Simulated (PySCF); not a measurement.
# HI (hydrogen iodide): wB97M-V/def2-TZVPPD (core potential)

What is the vertical singlet–triplet gap of HI (hydrogen iodide) at wB97M-V/def2-TZVPPD (core potential)? 

The calculation is run with PySCF 2.14.0.

5 further runs of the same task are left out: 1 that didn't finish, 4 set aside as unsound or not needed. Runs told in other sessions of the task aren't counted.

**Measured values to compare with.**

From NIST CCCBDB, for the gas: dipole moment 0.45 D.

How close the calculation comes is told below.

## 1. The system as given

HI: 2 atoms, total charge 0, spin state singlet. SMILES: `I`. Geometry: relaxed at PBE0-D4/def2-TZVP.

Bond lengths: I1–H2 1.610 Å.

## 2. A single-point energy at wB97M-V/def2-TZVPPD (core potential)

Input file input.py:

```python
# I
from pyscf import gto, dft

mol = gto.M(
    atom=[
    ('I', (-0.683900, 0.245800, -0.346200)),
    ('H', (0.683900, -0.245800, 0.346200)),
],
    ecp={'I': 'def2-svp'},
    verbose=3,
    charge=0,
    max_memory=1860,
    basis='def2-tzvppd',
)

ks = dft.RKS(mol, xc='wb97m-v')
ks.conv_tol = 1e-10
ks.grids.level = 5
ks.nlcgrids.level = 1
ks.kernel()
if not ks.converged:
    ks = ks.newton().run(ks.mo_coeff, ks.mo_occ)

etot = ks.e_tot
print(f'total energy: {etot:.8f} hartree')
```

On the command line:

```console
$ OMP_NUM_THREADS=1 python input.py
```

Output:

```text
converged SCF energy = -298.283653911018
total energy: -298.28365391 hartree
```

Wall time 16 s (1 thread of Arm Neoverse V2, shared host); peak memory 0.4 GiB.

## 3. The triplet at the same level

Input file input.py:

```python
from pyscf import gto, dft

system = gto.M(
    atom='''
I     -0.683900     0.245800    -0.346200
H      0.683900    -0.245800     0.346200
''',
    max_memory=1860,
    basis='def2-tzvppd',
    spin=2,
    verbose=4,
    ecp={'I': 'def2-svp'},
)

mf = dft.UKS(system, xc='wb97m-v')
mf.nlcgrids.level = 1
mf.conv_tol = 1e-10
mf.grids.level = 5
mf.kernel()
if not mf.converged:
    mf = mf.newton().run(mf.mo_coeff, mf.mo_occ)

energy = mf.e_tot
print('E = %.10f Eh' % energy)
```

On the command line:

```console
$ OMP_NUM_THREADS=1 python input.py
```

Output:

```text
PySCF version 2.14.0

[INPUT] num. atoms = 2
[INPUT] num. electrons = 26
[INPUT] charge = 0
[INPUT] spin (= nelec alpha-beta = 2S) = 2
[INPUT] symmetry False subgroup None
[INPUT] Mole.unit = angstrom
[INPUT] Symbol           X                Y                Z      unit          X                Y                Z       unit  Magmom
[INPUT]  1 I     -0.683900000000   0.245800000000  -0.346200000000 AA   -1.292383696590   0.464494681418  -0.654223184324 Bohr   0.0
[INPUT]  2 H      0.683900000000  -0.245800000000   0.346200000000 AA    1.292383696590  -0.464494681418   0.654223184324 Bohr   0.0

nuclear repulsion = 8.21725116847682
number of shells = 26
number of NR pGTOs = 123
number of NR cGTOs = 76
basis = def2-tzvppd
ecp = {'I': 'def2-svp'}

[... 43 lines left out ...]
WARN: beta  nocc = 12  HOMO -1.12067088816522 >= LUMO -1.12067088000292
[... 1 line left out ...]
WARN: HOMO -0.562916070995538 >= LUMO -1.12067088000292
[... 54 lines left out ...]
converged SCF energy = -298.096095791734  <S^2> = 2.0043811  2S+1 = 3.0029193
E = -298.0960957917 Eh
```

Run time: 27 s. Hardware: 1 thread of Arm Neoverse V2, shared host; peak memory 0.4 GiB.

## 4. Outcome

At wB97M-V/def2-TZVPPD (core potential):

| quantity | value |
| --- | --- |
| singlet: total energy | -298.28365 Eh |
| singlet: dipole moment | 0.45 D |
| singlet: HOMO energy | -10.13 eV |
| singlet: LUMO energy | 0.69 eV |
| singlet: HOMO–LUMO gap | 10.82 eV |
| triplet: total energy | -298.09610 Eh |
| triplet: dipole moment | 0.79 D |
| triplet: HOMO energy (highest over α and β) | -5.00 eV |
| triplet: LUMO energy (lowest over α and β) | -4.04 eV |
| triplet: ⟨S²⟩ | 2.004 |
| vertical energy of the triplet above the singlet | 5.104 eV |

In words: At this shape the triplet lies 5.10 eV (492 kJ/mol) above the singlet. At wB97M-V/def2-TZVPPD: The measured dipole moment is 0.45 D (NIST CCCBDB); the computed value is within 0.01 D.
